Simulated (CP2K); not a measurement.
## Ge2W: equation of state with PBEsol

Ge2W:

```
W Ge
1.0
     4.72106    0.00000    0.00000
     2.38633    4.07355    0.00000
    -3.55370   -2.03678    2.34759
W Ge
1 2
Direct
  0.00000 0.00000 0.00000
  0.66670 0.66670 0.00000
  0.33330 0.33330 0.00000
```

```
Program             : CP2K 2026.2
Task                : equation of state
Functional          : PBEsol
Potentials or basis : POTENTIAL_UZH W GTH-PBE-q14, Ge GTH-PBE-q4; TZVP-MOLOPT-PBE-GTH basis
Density cutoff      : 6123 eV
k mesh              : 11 × 11 × 11
Occupations         : fermi-dirac, width 0.05 eV
Spin                : no spin polarisation
```

The equilibrium volume is 15.27 Å³/atom. The bulk modulus at fixed shape and positions is 183 GPa. The pressure derivative of the bulk modulus is 4.6.

Energy against volume, from the lowest point:
```
volume (Å³/atom)  energy (meV/atom)
          14.146              54.13
          14.447              27.75
          14.748              10.56
          15.049               1.60
          15.350               0.00
          15.651               5.00
          15.952              15.90
```

All runs of the series together: 11 min on 1 thread of Arm Neoverse V2, on a shared host.

Caveat: the cell was scaled at fixed shape and fractional positions, which overstates the stiffness of a crystal with free parameters, most of all of layers and chains; the potentials were made for another functional, which shifts forces and pressure; the basis of atomic orbitals isn't converged, which shifts pressures, moduli and gaps. The run has no spin-orbit coupling, so splittings on W are missing.
